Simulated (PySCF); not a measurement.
# O3Si3: levels of theory, part 3 of 4

The task, for O3Si3: compare levels of theory; the runs are relaxation and vibrations and intensities.

PySCF 2.14.0; relaxation, pbe, def2-tzvp, and further levels as typed in the inputs. Earlier steps stand in the parts before.

## (4) Relaxation: relaxation, b3lyp, def2-tzvp

The input, run.py:

```python
from pyscf import gto, dft
from pyscf.geomopt.geometric_solver import optimize
mol = gto.M(atom="mol.xyz", basis="def2-tzvp", charge=1, spin=1, verbose=4)
mf = dft.UKS(mol, xc="b3lyp").density_fit().run(conv_tol=1e-9)
for i in range(6):  # look for a lower solution of the same spin
    mo, _, ok, _ = mf.stability(return_status=True)
    if ok: break
    mf.kernel(mf.make_rdm1(mo, mf.mo_occ))
print(f"converged SCF energy = {mf.e_tot:.10f}, stable: {ok}")
m = optimize(mf, maxsteps=60)
print("optimised structure (A):")
for k in range(m.natm): print(m.atom_symbol(k), *(f"{x:.8f}" for x in m.atom_coords(unit="A")[k]))
```

Launch:

```sh
> python run.py
```

The log of the run:

```text
g|= 0.000205  |ddm|= 0.000627
[... the frontier-level lines of each cycle are left out ...]
cycle= 7 E= -1094.20048115866  delta_E= -2.03e-08  |g|= 0.000121  |ddm|= 0.000243
cycle= 8 E= -1094.20048116653  delta_E= -7.87e-09  |g|= 4.46e-05  |ddm|= 0.000114
cycle= 9 E= -1094.2004811693  delta_E= -2.77e-09  |g|= 1.86e-05  |ddm|= 0.000104
cycle= 10 E= -1094.20048116988  delta_E= -5.81e-10  |g|= 8.63e-06  |ddm|= 4.87e-05
Extra cycle  E= -1094.20048116999  delta_E= -1.11e-10  |g|= 7.75e-06  |ddm|= 2.45e-05
converged SCF energy = -1094.20048116999  <S^2> = 0.75422177  2S+1 = 2.0042173

******** <class 'pyscf.grad.rhf.Gradients_Scanner'> for <class 'pyscf.scf.hf.DFUKS_Scanner'> ********
unit = Eh/Bohr
grid_response = False
--------------- DFUKS_Scanner gradients ---------------
         x                y                z
0 Si     0.0013068025     0.0008659857    -0.0008790207
1 O    -0.0007404625    -0.0011618807     0.0000796836
2 Si    -0.0024690643    -0.0008070555     0.0011427007
3 O    -0.0002626010    -0.0009714324     0.0011074038
4 O     0.0018549363     0.0036657984    -0.0018775830
5 Si     0.0003151604    -0.0015595349     0.0004934803
----------------------------------------------
cycle 8: E = -1094.20048117  dE = -0.000310742  norm(grad) = 0.00621341

Geometry optimization cycle 9
Cartesian coordinates (Angstrom)
 Atom        New coordinates             dX        dY        dZ
  Si   0.727025  -1.900826  -0.169774   -0.018744 -0.008706 -0.001574
   O   0.071086  -0.707280  -1.218729    0.032915  0.013077 -0.009155
  Si   0.191713   0.454329  -0.044515    0.017901 -0.001817  0.004897
   O   0.835669  -0.651136   1.006539   -0.024196 -0.020425  0.006617
   O   1.464352   1.572940  -0.525184    0.014729 -0.001469  0.031918
  Si   2.604229   2.557808  -0.899372   -0.018776  0.012962 -0.044437
New geometry
   1 Si     0.727024782253  -1.900825531292  -0.169774080051 AA    1.373877724229  -3.592039664723  -0.320826514346 Bohr
   2 O      0.071085782260  -0.707280324644  -1.218728855214 AA    0.134332659821  -1.336566106870  -2.303063756460 Bohr
   3 Si     0.191712852426   0.454328565879  -0.044514978436 AA    0.362284785644   0.858556560077  -0.084121117685 Bohr
   4 O      0.835669380841  -0.651135766572   1.006538584347 AA    1.579186260475  -1.230468268730   1.902082258223 Bohr
   5 O      1.464352328916   1.572939537243  -0.525183856390 AA    2.767224851520   2.972424935890  -0.992453653621 Bohr
   6 Si     2.604229084440   2.557807613971  -0.899371801149 AA    4.921279735218   4.833555869733  -1.699566388328 Bohr

******** <class 'pyscf.scf.hf.DFUKS_Scanner'> ********
method = DFUKS_Scanner
initial guess = minao
damping factor = 0
level_shift factor = 0
DIIS = <class 'pyscf.scf.diis.CDIIS'>
diis_start_cycle = 1
diis_space = 8
diis_damp = 0
SCF conv_tol = 1e-09
SCF conv_tol_grad = None
SCF max_cycles = 50
direct_scf = False
number electrons alpha = 33  beta = 32
XC library pyscf.dft.libxc version 7.0.0
    S. Lehtola, C. Steigemann, M. J.T. Oliveira, and M. A.L. Marques.,  SoftwareX 7, 1–5 (2018)
XC functionals = b3lyp
    P. J. Stephens, F. J. Devlin, C. F. Chabalowski, and M. J. Frisch.,  J. Phys. Chem. 98, 11623 (1994)
radial grids:
    Treutler-Ahlrichs [JCP 102, 346 (1995); DOI:10.1063/1.469408] (M4) radial grids

becke partition: Becke, JCP 88, 2547 (1988); DOI:10.1063/1.454033
pruning grids: <function nwchem_prune at 0x7f142e389bc0>
grids dens level: 3
symmetrized grids: False
atomic radii adjust function: <function treutler_atomic_radii_adjust at 0x7f142e38a8e0>
small_rho_cutoff = 0
Set gradient conv threshold to 3.16228e-05
tot grids = 99792
******** <class 'pyscf.df.df.DF'> ********
auxbasis = def2-tzvp-jkfit
init E= -1094.19757371142
cycle= 1 E= -1094.20062190379  delta_E= -0.00305  |g|= 0.0103  |ddm|= 0.0703
cycle= 2 E= -1094.20059338614  delta_E= 2.85e-05  |g|= 0.0161  |ddm|= 0.0162
cycle= 3 E= -1094.20068397596  delta_E= -9.06e-05  |g|= 0.00428  |ddm|= 0.00933
cycle= 4 E= -1094.20069030926  delta_E= -6.33e-06  |g|= 0.00102  |ddm|= 0.00263
cycle= 5 E= -1094.20069061556  delta_E= -3.06e-07  |g|= 0.000736  |ddm|= 0.00109
cycle= 6 E= -1094.20069082644  delta_E= -2.11e-07  |g|= 0.000164  |ddm|= 0.000524
cycle= 7 E= -1094.20069084446  delta_E= -1.8e-08  |g|= 8.93e-05  |ddm|= 0.000248
cycle= 8 E= -1094.20069085025  delta_E= -5.79e-09  |g|= 5.54e-05  |ddm|= 0.000118
cycle= 9 E= -1094.20069085335  delta_E= -3.09e-09  |g|= 1.63e-05  |ddm|= 0.000106
cycle= 10 E= -1094.20069085388  delta_E= -5.31e-10  |g|= 8.28e-06  |ddm|= 4.74e-05
Extra cycle  E= -1094.20069085399  delta_E= -1.17e-10  |g|= 8.1e-06  |ddm|= 2.52e-05
converged SCF energy = -1094.20069085399  <S^2> = 0.75424747  2S+1 = 2.004243

******** <class 'pyscf.grad.rhf.Gradients_Scanner'> for <class 'pyscf.scf.hf.DFUKS_Scanner'> ********
unit = Eh/Bohr
grid_response = False
--------------- DFUKS_Scanner gradients ---------------
         x                y                z
0 Si     0.0009296362     0.0019652313    -0.0001997008
1 O     0.0000056531    -0.0007485350     0.0016004139
2 Si     0.0000174514    -0.0010810826     0.0008117069
3 O    -0.0014046281    -0.0012789850    -0.0013507991
4 O     0.0001669443     0.0026247295    -0.0009884160
5 Si     0.0002608428    -0.0014808343     0.0001687755
----------------------------------------------
cycle 9: E = -1094.20069085  dE = -0.000209684  norm(grad) = 0.00503316

Geometry optimization cycle 10
Cartesian coordinates (Angstrom)
 Atom        New coordinates             dX        dY        dZ
  Si   0.703484  -1.911675  -0.165075   -0.023540 -0.010849  0.004699
   O   0.087526  -0.704113  -1.225595    0.016440  0.003167 -0.006866
  Si   0.207686   0.452247  -0.047526    0.015973 -0.002082 -0.003011
   O   0.834408  -0.658289   1.006286   -0.001261 -0.007153 -0.000253
   O   1.471458   1.575579  -0.511802    0.007105  0.002640  0.013382
  Si   2.593681   2.570662  -0.915545   -0.010548  0.012854 -0.016173
New geometry
   1 Si     0.703484453789  -1.911674684443  -0.165075474660 AA    1.329392950550  -3.612541592862  -0.311947436990 Bohr
   2 O      0.087525708065  -0.704112833875  -1.225595050387 AA    0.165399617101  -1.330580416816  -2.316038984854 Bohr
   3 Si     0.207686167615   0.452246882842  -0.047526158328 AA    0.392469976652   0.854622749260  -0.089811422992 Bohr
   4 O      0.834408391082  -0.658288708514   1.006285940606 AA    1.576803335185  -1.243985369984   1.901604830746 Bohr
   5 O      1.471457628182   1.575579366442  -0.511801732655 AA    2.780651921165   2.977413490092  -0.967165104796 Bohr
   6 Si     2.593681495647   2.570661779663  -0.915544707844 AA    4.901347681125   4.857846722450  -1.730128752620 Bohr

******** <class 'pyscf.scf.hf.DFUKS_Scanner'> ********
method = DFUKS_Scanner
initial guess = minao
damping factor = 0
level_shift factor = 0
DIIS = <class 'pyscf.scf.diis.CDIIS'>
diis_start_cycle = 1
diis_space = 8
diis_damp = 0
SCF conv_tol = 1e-09
SCF conv_tol_grad = None
SCF max_cycles = 50
direct_scf = False
number electrons alpha = 33  beta = 32
XC library pyscf.dft.libxc version 7.0.0
    S. Lehtola, C. Steigemann, M. J.T. Oliveira, and M. A.L. Marques.,  SoftwareX 7, 1–5 (2018)
XC functionals = b3lyp
    P. J. Stephens, F. J. Devlin, C. F. Chabalowski, and M. J. Frisch.,  J. Phys. Chem. 98, 11623 (1994)
radial grids:
    Treutler-Ahlrichs [JCP 102, 346 (1995); DOI:10.1063/1.469408] (M4) radial grids

becke partition: Becke, JCP 88, 2547 (1988); DOI:10.1063/1.454033
pruning grids: <function nwchem_prune at 0x7f142e389bc0>
grids dens level: 3
symmetrized grids: False
atomic radii adjust function: <function treutler_atomic_radii_adjust at 0x7f142e38a8e0>
small_rho_cutoff = 0
Set gradient conv threshold to 3.16228e-05
tot grids = 99792
******** <class 'pyscf.df.df.DF'> ********
auxbasis = def2-tzvp-jkfit
init E= -1094.20024987242
cycle= 1 E= -1094.20075805821  delta_E= -0.000508  |g|= 0.00612  |ddm|= 0.0396
cycle= 2 E= -1094.20075487902  delta_E= 3.18e-06  |g|= 0.00838  |ddm|= 0.0105
cycle= 3 E= -1094.20078036799  delta_E= -2.55e-05  |g|= 0.00299  |ddm|= 0.00585
[... 426 lines left out ...]
radial grids:
    Treutler-Ahlrichs [JCP 102, 346 (1995); DOI:10.1063/1.469408] (M4) radial grids

becke partition: Becke, JCP 88, 2547 (1988); DOI:10.1063/1.454033
pruning grids: <function nwchem_prune at 0x7f142e389bc0>
grids dens level: 3
symmetrized grids: False
atomic radii adjust function: <function treutler_atomic_radii_adjust at 0x7f142e38a8e0>
small_rho_cutoff = 0
Set gradient conv threshold to 3.16228e-05
tot grids = 99792
******** <class 'pyscf.df.df.DF'> ********
auxbasis = def2-tzvp-jkfit
init E= -1094.19860386497
cycle= 1 E= -1094.20100918397  delta_E= -0.00241  |g|= 0.0042  |ddm|= 0.0352
cycle= 2 E= -1094.20100906678  delta_E= 1.17e-07  |g|= 0.00591  |ddm|= 0.00757
cycle= 3 E= -1094.20102173589  delta_E= -1.27e-05  |g|= 0.0019  |ddm|= 0.00409
cycle= 4 E= -1094.20102305902  delta_E= -1.32e-06  |g|= 0.000382  |ddm|= 0.00118
cycle= 5 E= -1094.2010231425  delta_E= -8.35e-08  |g|= 0.000171  |ddm|= 0.000632
cycle= 6 E= -1094.20102316036  delta_E= -1.79e-08  |g|= 5.86e-05  |ddm|= 0.000226
cycle= 7 E= -1094.20102316197  delta_E= -1.61e-09  |g|= 4.88e-05  |ddm|= 7.57e-05
cycle= 8 E= -1094.20102316326  delta_E= -1.29e-09  |g|= 1.47e-05  |ddm|= 5.07e-05
cycle= 9 E= -1094.20102316349  delta_E= -2.32e-10  |g|= 6.41e-06  |ddm|= 2.91e-05
Extra cycle  E= -1094.20102316349  delta_E= 3.18e-12  |g|= 1.09e-05  |ddm|= 1.26e-05
converged SCF energy = -1094.20102316349  <S^2> = 0.75432089  2S+1 = 2.0043162

******** <class 'pyscf.grad.rhf.Gradients_Scanner'> for <class 'pyscf.scf.hf.DFUKS_Scanner'> ********
unit = Eh/Bohr
grid_response = False
--------------- DFUKS_Scanner gradients ---------------
         x                y                z
0 Si    -0.0001055984    -0.0001059272    -0.0000767151
1 O     0.0000705493    -0.0000448064    -0.0000596232
2 Si    -0.0001965121    -0.0001719325     0.0001276223
3 O     0.0000595083     0.0000511399     0.0001149920
4 O     0.0001157985     0.0002687404    -0.0000194159
5 Si     0.0000043706    -0.0001059852     0.0000176277
----------------------------------------------
cycle 16: E = -1094.20102316  dE = -3.12532e-05  norm(grad) = 0.000490114

Geometry optimization cycle 17
Cartesian coordinates (Angstrom)
 Atom        New coordinates             dX        dY        dZ
  Si   0.657107  -1.926324  -0.146737   -0.000491  0.001083  0.000572
   O   0.080721  -0.714235  -1.229206   -0.000829  0.000131 -0.000368
  Si   0.242727   0.455160  -0.069863    0.002496  0.001595 -0.002443
   O   0.842457  -0.653229   1.002018    0.001309  0.002199 -0.001197
   O   1.534429   1.546269  -0.538962    0.003906 -0.001167 -0.004273
  Si   2.562288   2.650993  -0.911858   -0.001813  0.005424 -0.001199
New geometry
   1 Si     0.657107392739  -1.926323864166  -0.146737018897 AA    1.241753006705  -3.640224530487  -0.277292778050 Bohr
   2 O      0.080720979748  -0.714235296459  -1.229206343076 AA    0.152540544231  -1.349709098806  -2.322863338992 Bohr
   3 Si     0.242726806738   0.455160437718  -0.069863282417 AA    0.458687187825   0.860128570024  -0.132022469932 Bohr
   4 O      0.842457178851  -0.653228872263   1.002018059564 AA    1.592013339701  -1.234423665235   1.893539704444 Bohr
   5 O      1.534428892489   1.546268502037  -0.538961518300 AA    2.899650364424   2.922023983891  -1.018489661266 Bohr
   6 Si     2.562288366834   2.650992750137  -0.911857584232 AA    4.842023265476   5.009650255966  -1.723161098805 Bohr

******** <class 'pyscf.scf.hf.DFUKS_Scanner'> ********
method = DFUKS_Scanner
initial guess = minao
damping factor = 0
level_shift factor = 0
DIIS = <class 'pyscf.scf.diis.CDIIS'>
diis_start_cycle = 1
diis_space = 8
diis_damp = 0
SCF conv_tol = 1e-09
SCF conv_tol_grad = None
SCF max_cycles = 50
direct_scf = False
number electrons alpha = 33  beta = 32
XC library pyscf.dft.libxc version 7.0.0
    S. Lehtola, C. Steigemann, M. J.T. Oliveira, and M. A.L. Marques.,  SoftwareX 7, 1–5 (2018)
XC functionals = b3lyp
    P. J. Stephens, F. J. Devlin, C. F. Chabalowski, and M. J. Frisch.,  J. Phys. Chem. 98, 11623 (1994)
radial grids:
    Treutler-Ahlrichs [JCP 102, 346 (1995); DOI:10.1063/1.469408] (M4) radial grids

becke partition: Becke, JCP 88, 2547 (1988); DOI:10.1063/1.454033
pruning grids: <function nwchem_prune at 0x7f142e389bc0>
grids dens level: 3
symmetrized grids: False
atomic radii adjust function: <function treutler_atomic_radii_adjust at 0x7f142e38a8e0>
small_rho_cutoff = 0
Set gradient conv threshold to 3.16228e-05
tot grids = 99792
******** <class 'pyscf.df.df.DF'> ********
auxbasis = def2-tzvp-jkfit
init E= -1094.20090305692
cycle= 1 E= -1094.20102355558  delta_E= -0.00012  |g|= 0.000682  |ddm|= 0.00706
cycle= 2 E= -1094.20102391126  delta_E= -3.56e-07  |g|= 0.000449  |ddm|= 0.00116
cycle= 3 E= -1094.20102396178  delta_E= -5.05e-08  |g|= 0.000339  |ddm|= 0.000575
cycle= 4 E= -1094.20102400515  delta_E= -4.34e-08  |g|= 0.000106  |ddm|= 0.000231
cycle= 5 E= -1094.20102400973  delta_E= -4.58e-09  |g|= 3.72e-05  |ddm|= 0.000104
cycle= 6 E= -1094.20102401049  delta_E= -7.62e-10  |g|= 1.25e-05  |ddm|= 4.54e-05
Extra cycle  E= -1094.20102401043  delta_E= 6.78e-11  |g|= 2.26e-05  |ddm|= 2.25e-05
converged SCF energy = -1094.20102401043  <S^2> = 0.7543268  2S+1 = 2.0043221

******** <class 'pyscf.grad.rhf.Gradients_Scanner'> for <class 'pyscf.scf.hf.DFUKS_Scanner'> ********
unit = Eh/Bohr
grid_response = False
--------------- DFUKS_Scanner gradients ---------------
         x                y                z
0 Si    -0.0000654681    -0.0000574038    -0.0000551992
1 O     0.0000273017    -0.0000444879    -0.0000290689
2 Si    -0.0001397374    -0.0001051737     0.0000996952
3 O     0.0000126044     0.0000299128     0.0000806521
4 O     0.0001356567     0.0000853305    -0.0000274193
5 Si    -0.0000149429    -0.0000134307     0.0000324144
----------------------------------------------
cycle 17: E = -1094.20102401  dE = -8.46938e-07  norm(grad) = 0.000300289

Geometry optimization cycle 18
Cartesian coordinates (Angstrom)
 Atom        New coordinates             dX        dY        dZ
  Si   0.658562  -1.924308  -0.146928    0.001455  0.002016 -0.000191
   O   0.080636  -0.713369  -1.229988   -0.000085  0.000867 -0.000782
  Si   0.243985   0.457169  -0.072099    0.001258  0.002009 -0.002236
   O   0.844284  -0.650267   1.000469    0.001827  0.002962 -0.001549
   O   1.535534   1.547329  -0.542544    0.001105  0.001061 -0.003583
  Si   2.561836   2.653855  -0.914695   -0.000452  0.002862 -0.002837
New geometry
   1 Si     0.658561971388  -1.924307995472  -0.146928312932 AA    1.244501761977  -3.636415090753  -0.277654271386 Bohr
   2 O      0.080636037051  -0.713368573650  -1.229988227815 AA    0.152380025798  -1.348071230071  -2.324340887009 Bohr
   3 Si     0.243984577462   0.457169470631  -0.072099218081 AA    0.461064030020   0.863925092005  -0.136247775969 Bohr
   4 O      0.844283930828  -0.650266840880   1.000468738449 AA    1.595465400636  -1.228826237149   1.890611911857 Bohr
   5 O      1.535533636451   1.547329353969  -0.542544189565 AA    2.901738027950   2.924028703501  -1.025259928751 Bohr
   6 Si     2.561836248913   2.653854910667  -0.914694574283 AA    4.841168886428   5.015058955492  -1.728522233021 Bohr

******** <class 'pyscf.scf.hf.DFUKS_Scanner'> ********
method = DFUKS_Scanner
initial guess = minao
damping factor = 0
level_shift factor = 0
DIIS = <class 'pyscf.scf.diis.CDIIS'>
diis_start_cycle = 1
diis_space = 8
diis_damp = 0
SCF conv_tol = 1e-09
SCF conv_tol_grad = None
SCF max_cycles = 50
direct_scf = False
number electrons alpha = 33  beta = 32
XC library pyscf.dft.libxc version 7.0.0
    S. Lehtola, C. Steigemann, M. J.T. Oliveira, and M. A.L. Marques.,  SoftwareX 7, 1–5 (2018)
XC functionals = b3lyp
    P. J. Stephens, F. J. Devlin, C. F. Chabalowski, and M. J. Frisch.,  J. Phys. Chem. 98, 11623 (1994)
radial grids:
    Treutler-Ahlrichs [JCP 102, 346 (1995); DOI:10.1063/1.469408] (M4) radial grids

becke partition: Becke, JCP 88, 2547 (1988); DOI:10.1063/1.454033
pruning grids: <function nwchem_prune at 0x7f142e389bc0>
grids dens level: 3
symmetrized grids: False
atomic radii adjust function: <function treutler_atomic_radii_adjust at 0x7f142e38a8e0>
small_rho_cutoff = 0
Set gradient conv threshold to 3.16228e-05
tot grids = 99792
******** <class 'pyscf.df.df.DF'> ********
auxbasis = def2-tzvp-jkfit
init E= -1094.20106028632
cycle= 1 E= -1094.20102389045  delta_E= 3.64e-05  |g|= 0.000241  |ddm|= 0.00251
cycle= 2 E= -1094.20102392747  delta_E= -3.7e-08  |g|= 0.000213  |ddm|= 0.000365
cycle= 3 E= -1094.20102393637  delta_E= -8.9e-09  |g|= 0.00015  |ddm|= 0.000165
cycle= 4 E= -1094.20102394459  delta_E= -8.22e-09  |g|= 2.5e-05  |ddm|= 8.29e-05
cycle= 5 E= -1094.20102394487  delta_E= -2.78e-10  |g|= 1.75e-05  |ddm|= 3.38e-05
Extra cycle  E= -1094.20102394457  delta_E= 2.96e-10  |g|= 3.48e-05  |ddm|= 3.04e-05
converged SCF energy = -1094.20102394457  <S^2> = 0.75432962  2S+1 = 2.0043249

******** <class 'pyscf.grad.rhf.Gradients_Scanner'> for <class 'pyscf.scf.hf.DFUKS_Scanner'> ********
unit = Eh/Bohr
grid_response = False
--------------- DFUKS_Scanner gradients ---------------
         x                y                z
0 Si    -0.0000289479    -0.0000374900    -0.0000264237
1 O    -0.0000032078    -0.0000253780    -0.0000063102
2 Si    -0.0000599919    -0.0000452970     0.0000545008
3 O    -0.0000152818     0.0000117210     0.0000452240
4 O     0.0000757397    -0.0000282342    -0.0000017411
5 Si    -0.0000092215     0.0000219506     0.0000358026
----------------------------------------------
cycle 18: E = -1094.20102394  dE = 6.58554e-08  norm(grad) = 0.00015185
optimised structure (A):
Si 0.65856197 -1.92430800 -0.14692831
O 0.08063604 -0.71336857 -1.22998823
Si 0.24398458 0.45716947 -0.07209922
O 0.84428393 -0.65026684 1.00046874
O 1.53553364 1.54732935 -0.54254419
Si 2.56183625 2.65385491 -0.91469457
```

It took 8.7 min on 2 threads of Intel Xeon Platinum 8488C (Sapphire Rapids), shared host.

(Continued in part 4 of 4.)
